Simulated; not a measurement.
# GeNHO (singlet): correlated methods under varied settings, part 2 of 2

Gaussian basis; the settings change from run to run. Earlier steps stand in the parts before.

## Step 7: CCSD(T)/def2-mTZVP

Input file in.yaml:

```yaml
crystal:
  periodic: [false, false, false]
  atoms:
    - {symbol: Ge, position_ang: [0.000000, -0.034402, 0.705336]}
    - {symbol: O, position_ang: [0.000000, 0.083408, -1.183652]}
    - {symbol: N, position_ang: [0.000000, -0.028781, -2.354015]}
    - {symbol: H, position_ang: [0.000000, 1.555244, 0.668777]}
basis:
  gaussian: {orbitals: def2-mTZVP}
magnetization: {spin_polarized: false}
hamiltonian: {xc: {name: r2SCAN}}
correlation: {method: ccsd_t, electrons: valence}
```

On the command line:

```console
$ dft run in.yaml --threads 1 --pin off --events-out ev --progress --plain --max-ram 2393MiB
```

The program printed:

```text
Functional definition: r2SCAN
  name "r2SCAN"
  cite "Furness, Kaplan, Ning, Perdew & Sun, J. Phys. Chem. Lett. 11, 8208 (2020) doi:10.1021/acs.jpclett.0c02405"
  cite "Furness, Kaplan, Ning, Perdew & Sun, J. Phys. Chem. Lett. 11, 9248 (2020) doi:10.1021/acs.jpclett.0c03077"
  parent r2scan
  parameter k0 = 0.174
  parameter k1 = 0.065
  parameter a1 = 4.9479
  exchange = r2scan_x(k0 = k0, k1 = k1, a1 = a1)
  correlation = r2scan_c
742 factors; integrals over basis functions are off by at most 6.0e-4 eV
mean field evaluation 1: about -60060.2959 eV, gradient 4.9e1 eV
mean field evaluation 2: about -60060.2976 eV, gradient 4.9e1 eV
mean field evaluation 4: about -60063.9704 eV, gradient 3.2e1 eV
mean field evaluation 8: about -60066.1657 eV, gradient 1.0e0 eV
mean field evaluation 16: about -60066.1682 eV, gradient 7.1e-5 eV
mean field evaluation 32: about -60063.7615 eV, gradient 2.3e-6 eV
mean field evaluation 64: about -60044.2791 eV, gradient 4.0e1 eV
mean field -60066.16820214 eV, -2207.3909671174 hartree, gradient 3.3e-6 eV, S^2 0.000000; 4 other end points of the search recorded, 0 dependent functions left out; unrestricted orbitals would lower it
mean field evaluation 96: about -60005.2674 eV, gradient 2.1e-4 eV
unrestricted determinant -60005.26741563 eV, -2205.1529044932 hartree, S^2 1.0935
11 core orbitals not correlated: weight in the atoms' cores, before any rotation towards them, 1.000 or more for the frozen orbitals, at most 0.000 for the correlated occupied ones
reference -60002.41494795 eV, -2205.0480782395 hartree; 13, 13 occupied and 58, 58 virtual orbitals, 742 factors
second order -18.24036633 eV of doubles, -1.02139171 eV of singles
cycle   1  -16.15263297 eV  change     2.0e0 eV  update   2.0e-1
cycle   2  -17.55553748 eV  change    -1.4e0 eV  update   1.1e-1
cycle   3  -17.12750371 eV  change    4.3e-1 eV  update   5.9e-2
cycle   4  -17.31965360 eV  change   -1.9e-1 eV  update   3.5e-2
cycle   5  -17.39895101 eV  change   -7.9e-2 eV  update   1.0e-2
cycle   6  -17.38903132 eV  change    9.9e-3 eV  update   4.0e-3
cycle   7  -17.37927004 eV  change    9.8e-3 eV  update   2.3e-3
cycle   8  -17.38089685 eV  change   -1.6e-3 eV  update   1.0e-3
cycle   9  -17.38081088 eV  change    8.6e-5 eV  update   5.6e-4
cycle  10  -17.38001792 eV  change    7.9e-4 eV  update   2.9e-4
cycle  11  -17.37985581 eV  change    1.6e-4 eV  update   1.9e-4
cycle  12  -17.37960028 eV  change    2.6e-4 eV  update   7.7e-5
cycle  13  -17.37959663 eV  change    3.6e-6 eV  update   3.8e-5
cycle  14  -17.37960058 eV  change   -3.9e-6 eV  update   1.3e-5
cycle  15  -17.37959467 eV  change    5.9e-6 eV  update   7.1e-6
perturbative correction -1.13505191 eV, -0.0417123884 hartree
WARN: these amplitudes may be one of several solutions (largest doubles amplitude 0.21, level shift 1.91 eV)
Total energy: -60020.92959453 eV, -2205.7284789515 hartree
```

It took 18 s on 1 thread of Arm Neoverse V1, shared host.

From the report: correlation -18.5146 eV; T1 0.015; largest double amplitude 0.21. The orbitals are Kohn-Sham ones, so correlation energy and T1 don't compare with those on Hartree-Fock orbitals. The report flags that the cluster equations may have other roots.

## Step 8: HF/cc-pVDZ

in.yaml: that of step 7 with these lines changed.

```diff
@@ -8,5 +8,5 @@
 basis:
-  gaussian: {orbitals: def2-mTZVP}
+  gaussian: {orbitals: cc-pVDZ}
 magnetization: {spin_polarized: false}
-hamiltonian: {xc: {name: r2SCAN}}
-correlation: {method: ccsd_t, electrons: valence}
+hamiltonian: {xc: hf, pseudopotentials: {relativity: none}}
+output: {forces: true, orbitals: {seedname: orbitals}}
```

Launched as before.

The program printed:

```text
Functional definition: HF
  name "HF"
  cite "Fock, Z. Phys. 61, 126 (1930) doi:10.1007/BF01340294"
  parent pbe
  exchange = exact_x
  correlation = 0
640 factors; integrals over basis functions are off by at most 1.2e-3 eV
mean field evaluation 1: about -60001.3453 eV, gradient 1.4e1 eV
mean field evaluation 2: about -60001.4096 eV, gradient 1.4e1 eV
mean field evaluation 4: about -60002.4609 eV, gradient 3.7e0 eV
mean field evaluation 8: about -60002.5497 eV, gradient 3.9e-1 eV
mean field evaluation 16: about -59999.8643 eV, gradient 2.3e1 eV
mean field evaluation 32: about -60001.5357 eV, gradient 3.0e-1 eV
mean field evaluation 64: about -60002.4651 eV, gradient 5.8e-1 eV
mean field -60002.55071760 eV, -2205.0530676820 hartree, gradient 1.6e-5 eV, S^2 0.000000; 0 other end points of the search recorded, 0 dependent functions left out
the calculation of the forces begins
reference -60002.55071760 eV, -2205.0530676820 hartree; 24, 24 occupied and 36, 36 virtual orbitals, 640 factors
Total energy: -60002.55071760 eV, -2205.0530676820 hartree
Atom 0 at     0.000000    -0.034402     0.705336 Å, force     0.000000     0.486987    -0.929717 eV/Å
Atom 1 at     0.000000     0.083408    -1.183652 Å, force     0.000000    -0.127807     2.887117 eV/Å
Atom 2 at     0.000000    -0.028781    -2.354015 Å, force    -0.000000    -0.177096    -2.248275 eV/Å
Atom 3 at     0.000000     1.555244     0.668777 Å, force    -0.000000    -0.182084     0.290876 eV/Å
Dipole moment:    -0.000000    -0.002952     0.643342 e Å
```

Run time: 1.4 s. Hardware: 1 thread of Arm Neoverse V1, shared host.

## Step 9: NEVPT2(2,4)/STO-3G

Input file in.yaml:

```yaml
crystal:
  periodic: [false, false, false]
  atoms:
    - {symbol: Ge, position_ang: [0.000000, -0.034402, 0.705336]}
    - {symbol: O, position_ang: [0.000000, 0.083408, -1.183652]}
    - {symbol: N, position_ang: [0.000000, -0.028781, -2.354015]}
    - {symbol: H, position_ang: [0.000000, 1.555244, 0.668777]}
basis:
  gaussian: {orbitals: STO-3G}
hamiltonian: {pseudopotentials: {relativity: scalar}}
correlation: {method: sc_nevpt2, electrons: outside_noble_gas, active_space: {window: {electrons: 2, orbitals: 4}, states: [{multiplicity: 1, weights: [1, 1, 1, 1]}, {multiplicity: 3, weights: [1]}], root: 1}}
output: {forces: true}
```

The command is unchanged.

The program printed:

```text
Functional definition: HF
  name "HF"
  cite "Fock, Z. Phys. 61, 126 (1930) doi:10.1007/BF01340294"
  parent pbe
  exchange = exact_x
  correlation = 0
417 factors; integrals over basis functions are off by at most 8.5e-8 eV
mean field evaluation 1: about -59770.6681 eV, gradient 1.5e1 eV
mean field evaluation 2: about -59770.7458 eV, gradient 1.5e1 eV
mean field evaluation 4: about -59772.0387 eV, gradient 2.5e0 eV
mean field evaluation 8: about -59772.1443 eV, gradient 1.7e-2 eV
mean field evaluation 16: about -59770.6348 eV, gradient 7.2e0 eV
mean field evaluation 32: about -59771.0650 eV, gradient 1.4e0 eV
mean field evaluation 64: about -59770.9308 eV, gradient 1.5e-4 eV
mean field -59772.14200627 eV, -2196.5857037176 hartree, gradient 2.8e-6 eV, S^2 0.000000; 7 other end points of the search recorded, 0 dependent functions left out; unrestricted orbitals would lower it
reference -59772.14200627 eV, -2196.5857037176 hartree; 24, 24 occupied and 5, 5 virtual orbitals, 417 factors
state -59773.05926561 eV, -2196.6194123766 hartree
state -59772.66237876 eV, -2196.6048270537 hartree
state -59770.74883778 eV, -2196.5345057198 hartree
state -59770.17475203 eV, -2196.5134084577 hartree
state -59773.05926561 eV, -2196.6194123766 hartree; corrected -59776.83286846 eV, -2196.7580897234 hartree
state -59772.66237876 eV, -2196.6048270537 hartree; corrected -59776.20704411 eV, -2196.7350911026 hartree
state -59770.74883778 eV, -2196.5345057198 hartree; corrected -59773.81048381 eV, -2196.6470191361 hartree
state -59770.17475203 eV, -2196.5134084577 hartree; corrected -59773.56146747 eV, -2196.6378679545 hartree
state -59773.48723913 eV, -2196.6351401130 hartree
state -59773.48723913 eV, -2196.6351401130 hartree; corrected -59776.74638712 eV, -2196.7549115928 hartree
the calculation of the forces begins
Total energy: -59776.20704411 eV, -2196.7350911026 hartree
Relativity: scalar
Atom 0 at     0.000000    -0.034402     0.705336 Å, force     0.000000     1.062847     2.254740 eV/Å
Atom 1 at     0.000000     0.083408    -1.183652 Å, force    -0.000000     1.490736     3.900387 eV/Å
Atom 2 at     0.000000    -0.028781    -2.354015 Å, force     0.000000    -0.967943    -6.015204 eV/Å
Atom 3 at     0.000000     1.555244     0.668777 Å, force    -0.000000    -1.585640    -0.139923 eV/Å
Dipole moment:     0.000000     0.052325    -0.493996 e Å
```

Wall time 1.3 s (1 thread of Arm Neoverse V1, shared host).

From the report: 8 determinants; active occupations (of the averaged states) 0.94, 0.77, 0.27, 0.01.

## Step 10: CISD/cc-pVDZ

Input file in.yaml:

```yaml
crystal:
  periodic: [false, false, false]
  atoms:
    - {symbol: Ge, position_ang: [0.000000, -0.034402, 0.705336]}
    - {symbol: O, position_ang: [0.000000, 0.083408, -1.183652]}
    - {symbol: N, position_ang: [0.000000, -0.028781, -2.354015]}
    - {symbol: H, position_ang: [0.000000, 1.555244, 0.668777]}
basis:
  gaussian: {orbitals: cc-pVDZ}
correlation: {active_space: {ras: {orbitals: [8, 0, 36], electrons: 16, max_holes: 2, max_particles: 2}, fixed_orbitals: true}}
scf: {lower_state_search: off}
```

Same command.

The program printed:

```text
Functional definition: HF
  name "HF"
  cite "Fock, Z. Phys. 61, 126 (1930) doi:10.1007/BF01340294"
  parent pbe
  exchange = exact_x
  correlation = 0
these checks for a lower state are left out or cut short: stability, starts, cluster_reference, orbital_swaps, neighbouring_geometries, increment
640 factors; integrals over basis functions are off by at most 1.2e-3 eV
mean field evaluation 1: about -60001.3453 eV, gradient 1.4e1 eV
mean field evaluation 2: about -60001.4096 eV, gradient 1.4e1 eV
mean field evaluation 4: about -60002.4609 eV, gradient 3.7e0 eV
mean field evaluation 8: about -60002.5497 eV, gradient 3.9e-1 eV
mean field -60002.55071760 eV, -2205.0530676820 hartree, gradient 2.7e-6 eV, S^2 0.000000; 0 other end points of the search recorded, 0 dependent functions left out
reference -60002.55071760 eV, -2205.0530676820 hartree; 24, 24 occupied and 36, 36 virtual orbitals, 640 factors
state -60013.17552730 eV, -2205.4435222370 hartree
Total energy: -60013.17552730 eV, -2205.4435222370 hartree
Checks for a lower state left out: stability, starts, cluster_reference, orbital_swaps, neighbouring_geometries, increment
```

Run time: 2.5 s. Hardware: 1 thread of Arm Neoverse V1, shared host.

From the report: 61,345 determinants.

## Step 11: The runs in one table

 † marks a result that the program doubts.

```csv
level,correlated,functions,energy (eV),time
MP2 on RHF/def2-SVP,all,65,-60009.0824,3.6 s
CCSD(T)/6-31G (on PBE0 orbitals) †,all,49,-60006.5928,2.9 s
MP2 on RHF/cc-pVDZ,valence,60,-60014.3233,3 s
BCCD(T) on RHF/cc-pVDZ †,outside noble gas,60,-60015.6650,13 s
"CCSD/def2-SVP (beside a point charge, on PBE0 orbitals) †",outside noble gas,65,-60005.1408,5.5 s
CCSD(T)/def2-mTZVP (on r2SCAN orbitals) †,valence,82,-60020.9296,18 s
HF/cc-pVDZ,,60,-60002.5507,1.4 s
"NEVPT2(2,4)/STO-3G (excited root 1 of an average, relativity set)",outside noble gas,29,-59776.2070,1.3 s
CISD/cc-pVDZ,outside noble gas,60,-60013.1755,2.5 s
```

## Step 12: Results

The summary covers parts 1 to 2.

```
quantity                                                                     value
    runs                                                                         9
quickest  NEVPT2(2,4)/STO-3G (excited root 1 of an average, relativity set), 1.3 s
 slowest                           CCSD(T)/def2-mTZVP (on r2SCAN orbitals) †, 18 s
```

What this shows: Total energies in different bases, with other cores or another treatment of relativity can't be set against each other. «valence» and «outside noble gas» are the program's key words; the logs give how many orbitals each freezes, and for Ga to Kr the 3d shell needn't follow the word's plain sense. CCSD(T)/def2-mTZVP (on r2SCAN orbitals) † took 14 times as long as NEVPT2(2,4)/STO-3G (excited root 1 of an average, relativity set); the jobs differ in more than the method.
